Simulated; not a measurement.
**KF (Pm-3m): dielectric-dependent hybrid calculation in Python**

Aim: a dielectric-dependent hybrid calculation, for KF (Pm-3m), run from a script.

Computed with the Python package of the program. The levels of theory stand in the script.

## 1. The system

The structure is cubic, space group Pm-3m (No. 221). Conventional cell: a = 3.259 Å, b = 3.259 Å, c = 3.259 Å, α = 90.00°, β = 90.00°, γ = 90.00°. Around K (site symmetry m-3m) lie 8 F at 2.82 Å. Around F (site symmetry m-3m) lie 8 K at 2.82 Å.

The script holds or builds the structure itself.

## 2. Script

kf_ddh.py

```python
"""A hybrid whose exact exchange is one over the dielectric constant of KF."""

import dft as az
import numpy as np

MESH = (4, 4, 4)
OCCUPATIONS = "fixed"


def count_gap(report):
    # lowest empty less highest filled band, counting bands; zero where they overlap
    return max(report.get("gap_by_band_count_ev") or 0.0, 0.0)


def main() -> None:
    vectors = np.array([
        [3.258955, 0.0, 0.0],
        [0.0, 3.258955, 0.0],
        [0.0, 0.0, 3.258955],
    ])
    kf = (
        az.Lattice.of(vectors)
        .atom("K", (0.0, 0.0, 0.0))
        .atom("F", (0.5, 0.5, 0.5))
    )

    setup = (
        kf.calculation()
        .kpoints(mesh=MESH)
        .occupations(OCCUPATIONS)
        .band_table()
    )
    semilocal = setup.functional("pbesol").run(threads=1).report
    hybrid = setup.functional(exchange="pbesol", correlation="pbesol", exact_fraction="inverse_dielectric").run(threads=1).report
    alpha = hybrid["hybrid"]["exact_exchange_fraction"]
    print(f"fraction of exact exchange {alpha:.4f}, so eps_inf = {1 / alpha:.2f}")
    print(f"gap by band count: {count_gap(semilocal):.3f} eV semilocal, {count_gap(hybrid):.3f} eV hybrid")


if __name__ == "__main__":
    main()
```

## 3. What the engine is handed

The engine receives this input (first run):

```yaml
crystal:
  lattice:
    - [3.258955, 0.0, 0.0]
    - [0.0, 3.258955, 0.0]
    - [0.0, 0.0, 3.258955]
  atoms:
    - { symbol: K, position: [0.0, 0.0, 0.0] }
    - { symbol: F, position: [0.5, 0.5, 0.5] }
kpoints:
  mp_grid:
    grid: [4, 4, 4]
hamiltonian:
  xc: pbesol
scf:
  occupations:
    method: fixed
output:
  eigenvalues: true
```

## 4. Launch

Started as:

```
python kf_ddh.py
```

Log:

```text
DeckWarning: basis.ecutwfc = 420 eV, auto-derived from the records' recommended cutoffs: set by K (normal level)
fraction of exact exchange 0.4626, so eps_inf = 2.16
gap by band count: 6.112 eV semilocal, 11.478 eV hybrid
```

(Warnings from the package without file and line.)

It took 10 s on 1 thread of Arm Neoverse V2, shared host; peak memory 0.63 GiB.

## 5. Inputs of later runs

The engine's inputs for the other runs:

Run 2, against run 1:

```diff
@@ -13 +13,5 @@
-  xc: pbesol
+  xc:
+    exchange: pbesol
+    correlation: pbesol
+    exx:
+      coeff: inverse_dielectric
```

## 6. The engine's runs

The 2 runs, in the order started:

| run | functional | hamiltonian.xc.exchange | hamiltonian.xc.correlation | energy (eV/atom) | gap on the mesh (eV) | SCF cycles | CPU time (s) |
| --- | --- | --- | --- | --- | --- | --- | --- |
| 1 | pbesol | not set | not set | -1159.4604 | 6.11 | 6 | 0.29 |
| 2 | not set | pbesol | pbesol | -1168.4223 | 11.48 | 15 | 8.7 |

Totals hang on method, basis and potentials, so only like runs compare.

## 7. Summary of results

| quantity | value |
| --- | --- |
| runs compared | 2 |
| gap on the mesh | 6.11 (pbesol) to 11.48 eV (the functional composed in the script) |

What this shows: The fraction is 0.4626, one over a mean dielectric constant (a third of the trace) of 2.16. It opens the gap from 6.112 to 11.478 eV, by 5.37 eV. What to keep in mind:
- Energy and stress may still move on a finer k-point mesh.
- This cell is a computed structure, which may not be the phase found in nature.
- Levels are Kohn-Sham eigenvalues on this mesh.
- The gaps are those of a coarse mesh; the run finds the dielectric constant of the semilocal functional on meshes of its own.
